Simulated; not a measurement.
# N2 on GaSb (110), part 4 of 4

This session takes GaSb and sets out to prepare the clean (110) slab, then compare the adsorption sites of N2.

DFT PBEsol, scalar-relativistic, plane waves, PAW. The steps go on from the part before.

## (6) N2 at the hollow (nearest Sb) site

The COD entry's cell or inner coordinates are ideal or old and differ from later refinements, so a difference from it is no clean test against experiment.

File input.yaml:

```yaml
crystal:
  lattice:
    - [4.3212908972, 0.0, 0.0]
    - [0.0, 6.1112281938, 0.0]
    - [0.0, 0.0, 26.5819363458]
  atoms:
    - { symbol: Ga, position: [0.5, 0.5, 0.3197660204] }
    - { symbol: Sb, position: [0.0, 0.25, 0.3197660204] }
    - { symbol: Ga, position: [0.0, 0.0, 0.4010484906] }
    - { symbol: Sb, position: [0.5, 0.75, 0.4010484906] }
    - { symbol: Ga, position: [0.5, 0.5081490363, 0.4870682951] }
    - { symbol: Sb, position: [0.0, 0.2596050616, 0.4817025186] }
    - { symbol: Ga, position: [0.0, -0.059979405, 0.5466304048] }
    - { symbol: Sb, position: [0.5, 0.725725162, 0.5735451005] }
    - { symbol: "N", position: [0.0, 0.4638236396, 0.5547353346] }
    - { symbol: "N", position: [0.0, 0.4638236396, 0.5961168196] }
basis:
  ecutwfc: 420
kpoints:
  mp_grid: { grid: [7, 5, 1] }
hamiltonian:
  xc: pbesol
scf:
  occupations: { method: gaussian, width: 0.1 }
output:
  forces: true
  eigenvalues: true
  write_density: true
  write_potential: true
  elf: true
  volumetric_format: npy
relax:
  adjacent_minimum: "off"
  f_tol: 0.03
  max_steps: 70
  constraints: [{ sites: [0, 1, 2, 3] }]
efield:
  axis: 3
  dipole_correction: true
  ramp_width: 0.04
```

Started as:

```
dft run input.yaml --threads 2 --pin off --max-ram 5120MiB --backend cpu --events-out ev --progress --plain --runs-dir out
```

Log:

```text
Warning: RAYON_NUM_THREADS=2 ignored (pool sized by the plan → 2); use --threads N
Engine: dft, x86_64-unknown-linux-gnu
Pseudopotentials: kind: paw
Pseudopotential: Ga, paw, valence charge 13, recommended cutoff 420 eV (normal), Ga.paw
Pseudopotential: Sb, paw, valence charge 15, recommended cutoff 420 eV (normal), Sb.paw
Pseudopotential: N, paw, valence charge 5, recommended cutoff 420 eV (normal), N.paw
Functional definition: PBEsol
  exchange = pbesol_x
  correlation = pbesol_c
Crystal: 10 atoms, lattice volume = 701.986 Å³
Basis set: ecut = 420 eV, 13719 PW (Γ), exchange–correlation on 60×90×360 points (8 copies of the dense FFT grid, shifted against one another)
Bands: 74, of which v1, the nominal top of the filled ones, is band 61 counted from 1 (60 counted from 0)
Symmetry: 2 space group operations
Space group: Pm (ITA 6), of the structure as read, at distance tolerance 8.9e-5 Å
k-points: 12 of 35 (time reversal used)
Non-local potential: Ga, projectors of the file, l = 0: 2, l = 1: 2, l = 2: 3, l = 3: 1
Non-local potential: Sb, projectors of the file, l = 0: 2, l = 1: 2, l = 2: 2, l = 3: 2
Non-local potential: N, projectors of the file, l = 0: 2, l = 1: 2, l = 2: 1
PAW form: soft (Blöchl's): semilocal exchange-correlation on the pseudo side does not see the compensation charge
PAW frozen core: Ga, regenerated for the run's functional, and the local potential with it (the file was generated under x = pbe(κ = 0.804, μ = 0.2195149727645171), c = pbe(β = 0.06672455060314922))
PAW frozen core: Sb, regenerated for the run's functional, and the local potential with it (the file was generated under x = pbe(κ = 0.804, μ = 0.2195149727645171), c = pbe(β = 0.06672455060314922))
PAW frozen core: N, regenerated for the run's functional, and the local potential with it (the file was generated under x = pbe(κ = 0.804, μ = 0.2195149727645171), c = pbe(β = 0.06672455060314922))
PAW one-centre angular grid: Ga, 590 points (default); XC on 64 Gauss nodes
PAW one-centre angular grid: Sb, 590 points (default); XC on 64 Gauss nodes
PAW one-centre angular grid: N, 110 points (default); XC on 64 Gauss nodes
Initial density: superposition of atomic densities (neutral atoms: chi_scale 0, normalization atom), corrected by the library's trained network
Initial wavefunctions: pseudopotential atomic-orbital guess
Functional: x = pbesol(κ = 0.804, μ = 0.12345679012345678), c = pbesol(β = 0.046)
SCF iter   1: F=—  HF=-41358.204300 eV  |F-HF|=—  |Δ(HF+E_count)|=         —  Δρ=4.54e-3  dr2=3.85e-1  ethr=1.77e-3  p=-0.020 e·Å  D=-5.17e-3 V/Å  ΔV_dip=0.14 eV  dr2_dipole=4.75e-2  V_vac-E_F(+/−)=4.73/4.59 eV  ⟨swp⟩=7.4  Hψ=3901  notcnv=0  defer=4
efield: sawtooth ramp at fractional position 0.9379 (placed from the atoms, in the widest stretch of the axis that holds none; the zero of the levels goes with the place), width 0.0400; the density the first Hamiltonian is built on has a dipole p = -0.020 e·Å; the dipole correction subtracts the counter field D = -5.17e-3 V/Å, which shifts the + side's vacuum level by +0.14 eV against the − side's; the planar-averaged density in the ramp window peaks in size at 4.9e-6 e/Å³
preconditioner: auto → Resta (q_TF=auto, 2.038 Å⁻¹)  ε∞=1.9  [insulator: Δε(μ)=0.343 eV  Ē_g=12.919 eV  σ=0.100 eV  W_gap=0.98  n_scr=108 (ndim 8)  ℏωp=12.5 eV  f_vac=0.623  D(μ)=0.12/eV (n_scr^D=0)  ε∞_Penn≈1.9  vacuum switching on, ρ_ref=1.2e-2 e/Å³]
SCF iter   2: F=—  HF=-41358.322522 eV  |F-HF|=—  |Δ(HF+E_count)|=   1.18e-1  Δρ=5.96e-3  dr2=3.38e0  ethr=3.16e-4  p=0.148 e·Å  D=3.82e-2 V/Å  ΔV_dip=-1.02 eV  dr2_dipole=1.37e0  V_vac-E_F(+/−)=3.91/4.93 eV  ⟨swp⟩=3.0  Hψ=1682  notcnv=0  defer=65  recentre
preconditioner: auto → LDOS  [insulator: Δε(μ)=0.120 eV  Ē_g=12.900 eV  σ=0.100 eV  W_gap=0.60  n_scr=108 (ndim 8)  ℏωp=12.5 eV  f_vac=0.623  D(μ)=2.56/eV (n_scr^D=6)  ε∞_Penn≈1.9  β→1.0]
SCF iter   3: F=—  HF=-41358.167707 eV  |F-HF|=—  |Δ(HF+E_count)|=   1.55e-1  Δρ=3.09e-3  dr2=1.73e-1  ethr=3.16e-4  p=-0.008 e·Å  D=-1.99e-3 V/Å  ΔV_dip=0.05 eV  dr2_dipole=2.29e-2  V_vac-E_F(+/−)=4.64/4.58 eV  ⟨swp⟩=3.0  Hψ=1503  notcnv=0  defer=14
SCF iter   4: F=—  HF=-41358.147217 eV  |F-HF|=—  |Δ(HF+E_count)|=   2.05e-2  Δρ=1.02e-3  dr2=1.70e-2  ethr=1.41e-4  p=0.026 e·Å  D=6.65e-3 V/Å  ΔV_dip=-0.18 eV  dr2_dipole=1.89e-4  V_vac-E_F(+/−)=4.39/4.57 eV  ⟨swp⟩=2.0  Hψ=1168  notcnv=0  defer=37
SCF iter   5: F=—  HF=-41358.144765 eV  |F-HF|=—  |Δ(HF+E_count)|=   2.45e-3  Δρ=4.01e-4  dr2=1.18e-3  ethr=1.39e-5  p=0.023 e·Å  D=5.81e-3 V/Å  ΔV_dip=-0.15 eV  dr2_dipole=1.14e-4  V_vac-E_F(+/−)=4.40/4.56 eV  ⟨swp⟩=2.2  Hψ=1321  notcnv=0  defer=57
SCF iter   6: F=—  HF=-41358.144712 eV  |F-HF|=—  |Δ(HF+E_count)|=   5.23e-5  Δρ=1.66e-4  dr2=3.45e-4  ethr=9.64e-7  p=0.021 e·Å  D=5.39e-3 V/Å  ΔV_dip=-0.14 eV  dr2_dipole=1.53e-5  V_vac-E_F(+/−)=4.41/4.55 eV  ⟨swp⟩=2.0  Hψ=1563  notcnv=0  defer=57
SCF iter   7: F=—  HF=-41358.144681 eV  |F-HF|=—  |Δ(HF+E_count)|=   3.13e-5  Δρ=6.21e-5  dr2=4.39e-5  ethr=2.83e-7  p=0.019 e·Å  D=4.89e-3 V/Å  ΔV_dip=-0.13 eV  dr2_dipole=3.05e-6  V_vac-E_F(+/−)=4.42/4.55 eV  ⟨swp⟩=2.0  Hψ=1431  notcnv=0  defer=57
SCF iter   8: F=-41358.144678 eV  HF=-41358.144679 eV  |F-HF|=8.97e-7  |Δ(HF+E_count)|=   1.87e-6  Δρ=2.74e-5  dr2=6.08e-6  ethr=1.84e-8  p=0.019 e·Å  D=5.00e-3 V/Å  ΔV_dip=-0.13 eV  dr2_dipole=3.80e-7  V_vac-E_F(+/−)=4.42/4.55 eV  ⟨swp⟩=24.3  Hψ=9888  notcnv=0
SCF 1 converged in 8 iterations: F = -41358.144678 eV  dr2 = 6.08e-6
relax step   1: F+E_penalty+E_count = -41358.14467818 eV  Δ(F+E_penalty+E_count) = +0.000e0 eV  max|allowed force component| = 4.167e0 eV/Å  Δτ_max = 0.0000 Å  (8 SCF iters, dr2 threshold 2.25e-5 eV, accepted)
[... from here on, the SCF cycles and remarks between the steps are left out ...]
relax step   2: F+E_penalty+E_count = -41358.92899201 eV  Δ(F+E_penalty+E_count) = -7.843e-1 eV  max|allowed force component| = 2.678e0 eV/Å  Δτ_max = 0.1979 Å  (7 SCF iters, dr2 threshold 1.00e-4 eV, accepted)
relax step   3: F+E_penalty+E_count = -41359.33704702 eV  Δ(F+E_penalty+E_count) = -4.081e-1 eV  max|allowed force component| = 3.426e0 eV/Å  Δτ_max = 0.1950 Å  (7 SCF iters, dr2 threshold 1.00e-4 eV, accepted)
relax step   4: F+E_penalty+E_count = -41359.69698524 eV  Δ(F+E_penalty+E_count) = -3.599e-1 eV  max|allowed force component| = 2.789e0 eV/Å  Δτ_max = 0.1951 Å  (7 SCF iters, dr2 threshold 1.00e-4 eV, accepted)
relax step   5: F+E_penalty+E_count = -41359.97837725 eV  Δ(F+E_penalty+E_count) = -2.814e-1 eV  max|allowed force component| = 1.572e0 eV/Å  Δτ_max = 0.1966 Å  (7 SCF iters, dr2 threshold 1.00e-4 eV, accepted)
relax step   6: F+E_penalty+E_count = -41360.15823226 eV  Δ(F+E_penalty+E_count) = -1.799e-1 eV  max|allowed force component| = 6.332e-1 eV/Å  Δτ_max = 0.1948 Å  (7 SCF iters, dr2 threshold 1.00e-4 eV, accepted)
relax step   7: F+E_penalty+E_count = -41360.27864087 eV  Δ(F+E_penalty+E_count) = -1.204e-1 eV  max|allowed force component| = 5.171e-1 eV/Å  Δτ_max = 0.2000 Å  (7 SCF iters, dr2 threshold 6.50e-5 eV, accepted)
relax step   8: F+E_penalty+E_count = -41360.37101533 eV  Δ(F+E_penalty+E_count) = -9.237e-2 eV  max|allowed force component| = 4.323e-1 eV/Å  Δτ_max = 0.1949 Å  (7 SCF iters, dr2 threshold 4.34e-5 eV, accepted)
relax step   9: F+E_penalty+E_count = -41360.43750203 eV  Δ(F+E_penalty+E_count) = -6.649e-2 eV  max|allowed force component| = 4.098e-1 eV/Å  Δτ_max = 0.1949 Å  (7 SCF iters, dr2 threshold 1.00e-4 eV, accepted)
relax step  10: F+E_penalty+E_count = -41360.48710959 eV  Δ(F+E_penalty+E_count) = -4.961e-2 eV  max|allowed force component| = 3.857e-1 eV/Å  Δτ_max = 0.1913 Å  (7 SCF iters, dr2 threshold 1.00e-4 eV, accepted)
relax step  11: F+E_penalty+E_count = -41360.52671863 eV  Δ(F+E_penalty+E_count) = -3.961e-2 eV  max|allowed force component| = 3.163e-1 eV/Å  Δτ_max = 0.2000 Å  (7 SCF iters, dr2 threshold 1.00e-4 eV, accepted)
relax step  12: F+E_penalty+E_count = -41360.54541546 eV  Δ(F+E_penalty+E_count) = -1.870e-2 eV  max|allowed force component| = 1.582e0 eV/Å  Δτ_max = 0.1926 Å  (7 SCF iters, dr2 threshold 6.73e-5 eV, accepted)
relax step  13: F+E_penalty+E_count = -41360.04583325 eV  Δ(F+E_penalty+E_count) = +4.996e-1 eV  max|allowed force component| = 9.290e0 eV/Å  Δτ_max = 0.1942 Å  (7 SCF iters, dr2 threshold 1.00e-4 eV, rejected (line search))
relax step  14: F+E_penalty+E_count = -41360.55934329 eV  Δ(F+E_penalty+E_count) = -1.393e-2 eV  max|allowed force component| = 1.500e0 eV/Å  Δτ_max = 0.0971 Å  (9 SCF iters, accepted)
relax step  15: F+E_penalty+E_count = -41360.57722846 eV  Δ(F+E_penalty+E_count) = -1.789e-2 eV  max|allowed force component| = 4.667e-1 eV/Å  Δτ_max = 0.0974 Å  (8 SCF iters, dr2 threshold 1.00e-4 eV, accepted)
relax step  16: F+E_penalty+E_count = -41360.59143243 eV  Δ(F+E_penalty+E_count) = -1.420e-2 eV  max|allowed force component| = 2.658e-1 eV/Å  Δτ_max = 0.1500 Å  (7 SCF iters, dr2 threshold 2.11e-5 eV, accepted)
relax step  17: F+E_penalty+E_count = -41360.57968599 eV  Δ(F+E_penalty+E_count) = +1.175e-2 eV  max|allowed force component| = 2.719e0 eV/Å  Δτ_max = 0.1942 Å  (8 SCF iters, dr2 threshold 6.84e-6 eV, rejected (line search))
relax step  18: F+E_penalty+E_count = -41360.59900159 eV  Δ(F+E_penalty+E_count) = -7.569e-3 eV  max|allowed force component| = 2.540e-1 eV/Å  Δτ_max = 0.0878 Å  (11 SCF iters, accepted)
relax step  19: F+E_penalty+E_count = -41360.60550353 eV  Δ(F+E_penalty+E_count) = -6.502e-3 eV  max|allowed force component| = 7.315e-1 eV/Å  Δτ_max = 0.0975 Å  (7 SCF iters, dr2 threshold 2.09e-5 eV, accepted)
relax step  20: F+E_penalty+E_count = -41360.61452811 eV  Δ(F+E_penalty+E_count) = -9.025e-3 eV  max|allowed force component| = 3.716e-1 eV/Å  Δτ_max = 0.1220 Å  (7 SCF iters, dr2 threshold 1.00e-4 eV, accepted)
relax step  21: F+E_penalty+E_count = -41360.62336970 eV  Δ(F+E_penalty+E_count) = -8.842e-3 eV  max|allowed force component| = 6.235e-2 eV/Å  Δτ_max = 0.1767 Å  (7 SCF iters, dr2 threshold 3.56e-5 eV, accepted)
relax step  22: F+E_penalty+E_count = -41360.62489414 eV  Δ(F+E_penalty+E_count) = -1.524e-3 eV  max|allowed force component| = 5.552e-2 eV/Å  Δτ_max = 0.0295 Å  (8 SCF iters, accepted)
relax step  23: F+E_penalty+E_count = -41360.52944043 eV  Δ(F+E_penalty+E_count) = +9.545e-2 eV  max|allowed force component| = 4.418e0 eV/Å  Δτ_max = 0.1968 Å  (8 SCF iters, rejected (line search))
relax step  24: F+E_penalty+E_count = -41360.62844389 eV  Δ(F+E_penalty+E_count) = -3.550e-3 eV  max|allowed force component| = 8.354e-2 eV/Å  Δτ_max = 0.0984 Å  (8 SCF iters, accepted)
relax step  25: F+E_penalty+E_count = -41360.62929527 eV  Δ(F+E_penalty+E_count) = -8.514e-4 eV  max|allowed force component| = 3.833e-2 eV/Å  Δτ_max = 0.0732 Å  (6 SCF iters, dr2 threshold 5.54e-6 eV, accepted)
relax step  26: F+E_penalty+E_count = -41360.62983876 eV  Δ(F+E_penalty+E_count) = -5.435e-4 eV  max|allowed force component| = 3.400e-2 eV/Å  Δτ_max = 0.0223 Å  (7 SCF iters, accepted)
relax step  27: F+E_penalty+E_count = -41360.63053952 eV  Δ(F+E_penalty+E_count) = -7.008e-4 eV  max|allowed force component| = 6.694e-3 eV/Å  Δτ_max = 0.0514 Å  (7 SCF iters, accepted)
relax step  28: F+E_penalty+E_count = -41360.63087673 eV  Δ(F+E_penalty+E_count) = -3.372e-4 eV  max|allowed force component| = 4.278e-2 eV/Å  Δτ_max = 0.0803 Å  (8 SCF iters, accepted)
relax step  29: F+E_penalty+E_count = -41360.63096177 eV  Δ(F+E_penalty+E_count) = -8.504e-5 eV  max|allowed force component| = 1.480e-2 eV/Å  Δτ_max = 0.0383 Å  (7 SCF iters, accepted)
WARN: The output density's exchange-correlation potential varies sharply where the density is thin. Do not read a vacuum level from v_tot or v_xc, or from such a field of the output density. On a cell that repeats whose density bears no net charge and no dipole along the vacuum's axis use v_es (v_loc + v_h of the components); under efield.dipole_correction with no amplitude use v_es + v_field, which holds any external_charges[].barrier, or the levels of the report's work_function block, which leave it out; under a non-zero efield.amplitude the vacuum is tilted and has no level; on a cell that repeats and bears such a dipole with no correction it is tilted too, and efield.dipole_correction with no amplitude gives each side of its ramp a level where efield: is served; in a cell that repeats whose density bears a net charge (total_charge, or a fill off its count) it is curved and has none; of a slab under crystal.periodic whose density bears no net charge use v_es, which has a level on each side, short of where the two are joined; of another it falls or rises all the way out and has none; of a slab beside external_charges read slab_vacuum_level instead, which it has where they leave it neutral. The grid or the basis barely resolves most such structure, and the values can differ between equally converged runs; as a rule a tighter scf.convergence.dr2_threshold does not remove it. Where the density itself ripples (under the LDA too) a higher basis.ecutwfc lessens it. The files hold the spikes' plane waves up to the density's cutoff. Files: v_tot_of_output_density and the like, and their columns of v_z.tsv (output.write_potential); v_xc_of_output_density and the like, and their columns of v_comp_z.tsv (output.write_potential_components). Measured: with its Gaussian average of σ = 0.25 Å subtracted twice, the exchange-correlation potential is over 0.1 eV at 733 of the grid points where the equally averaged density (valence and model cores) is under 1e-3 e/Å³, and 0.598 eV at the most among them, at an averaged density of 9.8e-4 e/Å³. The input density's (outcome.potential() and, of a run that writes arrays, v_tot and v_xc) is over 0.1 eV, so measured, at 658 points of its own thin density, 0.600 eV at the most. See output.write_potential in the manual, Limitations
SCF converged after 7 iterations
Free energy (F): -41360.630962 eV
Harris-Foulkes:  -41360.630962 eV  (|F-HF|=9.12e-9)
Internal energy: -41360.629790 eV  (E = F + TS)
E sigma→0 (E₀):  -41360.630376 eV
Entropy (-TS):   -0.001172 eV (-0.117 meV/atom)
Fermi energy:    -0.180366 eV
Dipole field:    D = 0.012709 V/Å  (p = 0.049303 e·Å, saw-weighted, corrected)
Work function:   Φ+ = 4.2044 eV   Φ− = 4.5422 eV
Levels:          The Fermi level and band energies are counted from a zero that moves with the ramp; work functions are not
--- Per-component energies (eV) ---
  E_band       = -2024.603030
  E_kinetic    = 1539.888098
  E_local      = -107488.565999  (includes V_loc(G=0)·N_el)
  E_nonlocal   = 3253.312472
  E_hartree    = 52542.020027
  E_xc         = -934.001882
  E_vxc        = -758.170895  (∫ρ·V_xc dr)
  E_paw        = -26038.429397  (= ΣΔE_a)
  E_vpaw       = -3655.017898  (= ΣTr[D̂ρ^β])
  E_aug_tail   = -0.000290  (compensation charges beyond the density's cutoff)
  E_efield     = 0.000313  (sawtooth field / dipole correction)
  E_vefield    = -0.073117  (∫n·V_field dr)
  E_ewald      = 35760.311331
  E_core_change = 4.835537  (= ΣΔE_core)
  E_smearing   = -0.001172  (= −TS)
  E_closure    = -0.000000  (closes the sum)
  Σ components = -41360.630962   (vs F -41360.630962, Δ=0.00e0)
--- Forces (eV/Å), atoms counted from 1 ---
  atom   1  Ga    -0.00000000    -0.70205726     1.05412057
  atom   2  Sb     0.00000000     0.05096256    -1.12067634
  atom   3  Ga     0.00000000     0.29750117     0.24122236
  atom   4  Sb     0.00000000     0.35514825    -0.17594451
  atom   5  Ga     0.00000000    -0.00035778    -0.00281843
  atom   6  Sb     0.00000000     0.00238465     0.00183879
  atom   7  Ga     0.00000000     0.00125364    -0.00376953
  atom   8  Sb    -0.00000000    -0.00486820     0.00490985
  atom   9  N      0.00000000     0.00444708     0.01479903
  atom  10  N     -0.00000000    -0.00431086    -0.01373579
  max |Σ_I F_I| component: 1.03e-4 eV/Å
--- Band table (eV; the first three rows and the last of 12) ---
  k-point 0: bands = ["-28.9156", "-28.9127", "-28.9050", "-28.9042", "-28.9000", "-28.8895", "-28.8842", "-28.8833", "-28.8810", "-28.8662", "-28.6505", "-28.6299", "-28.6037", "-28.5810", "-28.5709", "-28.4267", "-28.4182", "-28.3171", "-28.3024", "-28.2771", "-24.4292", "-15.4155", "-15.3620", "-15.3285", "-15.3016", "-15.2889", "-15.2802", "-15.2693", "-15.2495", "-15.2437", "-15.2158", "-15.2141", "-15.1825", "-15.1787", "-15.1781", "-15.1633", "-15.1106", "-15.1015", "-15.0715", "-15.0519", "-15.0463", "-11.3307", "-10.4784", "-9.8633", "-9.4398", "-9.0960", "-7.9357", "-7.8569", "-6.8367", "-6.5928", "-5.7533", "-4.3184", "-3.2598", "-2.9464", "-2.4606", "-2.4517", "-1.6941", "-1.4324", "-0.8037", "-0.6444", "-0.2874", "0.2468", "0.8900", "1.3871", "1.5148", "1.6152", "1.8519", "2.0480", "2.2073", "2.9589", "3.0611", "3.4229", "3.6575", "3.9657"]
[... 3 lines left out ...]
--- Relaxed structure (29 steps of the walk, 26 accepted, 0 SCFs on fresh bases) ---
  F+E_penalty+E_count = -41360.63096177 eV   max|allowed force component| = 1.480e-2 eV/Å
  atoms:
    - { symbol: Ga, position: [0.49999999999999994, 0.5, 0.31976602039999996] }
    - { symbol: Sb, position: [0.0, 0.25, 0.31976602039999996] }
    - { symbol: Ga, position: [0.0, 0.0, 0.4010484905999999] }
    - { symbol: Sb, position: [0.49999999999999994, 0.75, 0.4010484905999999] }
    - { symbol: Ga, position: [0.49999999999999994, 0.5074138533227108, 0.48700604714604057] }
    - { symbol: Sb, position: [-1.1953560334224055e-19, 0.25884373316560927, 0.4816339098681689] }
    - { symbol: Ga, position: [4.709265025077489e-19, -0.05698004977157631, 0.547628405809334] }
    - { symbol: Sb, position: [0.49999999999999994, 0.7246391131316405, 0.5734539966172678] }
    - { symbol: N, position: [-4.3224137184271806e-17, 0.18852687637394747, 0.6426288436483061] }
    - { symbol: N, position: [-3.670768573815128e-17, 0.23003049235565612, 0.6829251821614266] }
```

It took 5.3 min on 2 threads of AMD EPYC 9R45 (Zen 5), shared host; peak memory 1.5 GiB.

Relaxation path:

```csv
step,E - E(step 1) (eV/cell),largest force component (eV/Å)
1,0.0000,4.1670
2,-0.7843,2.6779
3,-1.1924,3.4256
4,-1.5523,2.7893
5,-1.8337,1.5722
6,-2.0136,0.6332
7,-2.1340,0.5171
8,-2.2263,0.4323
9,-2.2928,0.4098
10,-2.3424,0.3857
11,-2.3820,0.3163
12,-2.4007,1.5818
13,-1.9012,9.2905
14,-2.4147,1.5001
15,-2.4326,0.4667
16,-2.4468,0.2658
17,-2.4350,2.7185
18,-2.4543,0.2540
19,-2.4608,0.7315
20,-2.4699,0.3716
21,-2.4787,0.0623
22,-2.4802,0.0555
23,-2.3848,4.4180
24,-2.4838,0.0835
25,-2.4846,0.0383
26,-2.4852,0.0340
27,-2.4859,0.0067
28,-2.4862,0.0428
29,-2.4863,0.0148
```

Step 1 is the start. Steps 13, 17, 23 were tried and not accepted.

Read from this run: work function 4.20 eV (top face), 4.54 eV (bottom face); gap on the mesh 0.24 eV, too small against the smearing to count; dipole along +c 0.049 e·Å per cell.

Density in a lattice plane of the grid's cell (edges 6.11 and 26.58 Å, at 0.000 of the third edge), which holds Sb and Ga and N.

Ten even steps from '0' (-0.01 e/Å³) to '9' (48.24 e/Å³):
```
000000
000000
000000
000000
000000
000000
000000
000000
200000
000000
000000
900000
000000
000000
000000
000000
000000
000000
000000
000000
```
Columns run along the first of these edges and rows up along the second, over one cell in 6 and 20 even steps from the bottom left corner. Atoms in the plane (fractional): Sb at (0.25, 0.32), Ga at (0.00, 0.40), Sb at (0.26, 0.48), Ga at (0.94, 0.55), N at (0.19, 0.64), N at (0.23, 0.68).

ELF in the same plane.

Ten even steps from ' ' (0.00) to '@' (0.94):
```
            
            
            
            
  ++++      
::@@@@::    
++--**      
  **::    ::
  ++--  ..::
==::::==  ..
======::  ..
==--..    --
====----  ..
%%--::--    
##%%++      
....        
            
            
            
            
```
Columns run along the first of these edges and rows up along the second, over one cell in 6 and 20 even steps from the bottom left corner. Atoms in the plane (fractional): Sb at (0.25, 0.32), Ga at (0.00, 0.40), Sb at (0.26, 0.48), Ga at (0.94, 0.55), N at (0.19, 0.64), N at (0.23, 0.68).

Both are smooth fields of the valence electrons: close to the nuclei they are not physical.

The highest ELF values outside the cores: 0.97 beside N, off the lines to its neighbours, 0.8 Å from N; 0.88 outside the outer layer, 1.7 Å from Sb; 0.85 beside Sb, off the lines to its neighbours, 1.6 Å from Sb.

## (7) Adsorption of N2: the sites compared

The adsorption energy counts from the clean slab and the free N2 (-756.944 eV, from a separate run in a box, with its spin free); negative means bound. Places are fractions of a and b; there is one adsorbate per 26.4 Å². Heights count from the highest slab atom, and bonded means within 1.25 times the sum of covalent radii.

```tsv
start	ends at	E_ads (eV)	height (Å)	shortest contact (Å)	Δφ, top (eV)	Δ dipole (e·Å)	in one piece
top (Sb) at (0.50, 0.73)	(0.50, 0.85), 0 bonded	-0.01	3.99	N–Sb 4.06	+0.02	-0.003	yes
hollow (nearest Sb) at (0.00, 0.46)	(0.00, 0.19), 0 bonded	-0.05	1.84	N–Ga 2.94	-0.19	+0.028	yes
```

## (8) Summary of results

This closing draws on all 4 parts.

| quantity | value |
| --- | --- |
| clean slab: work function | 4.39 eV (top face), 4.54 eV (bottom face) |
| clean slab: gap on the mesh | 0.22 eV, too small against the smearing to count |
| clean slab: dipole along +c | 0.021 e·Å per cell |
| N2: lowest end | E_ads -0.05 eV, from the hollow (nearest Sb) start, 0 bonded, 1.84 Å high |

**Reading.** No start binds N2 by more than 0.1 eV; the functional lacks dispersion, which is what holds weakly bound species. A start on a symmetric site keeps its symmetry, so an end may be a saddle point and not a minimum. These runs have no spin-orbit coupling; with Sb it would split and shift bands.

Real GaSb has a narrow gap, which semilocal functionals close or nearly close; near the undistorted cell a metallic reading is the functional's, not the solid's.
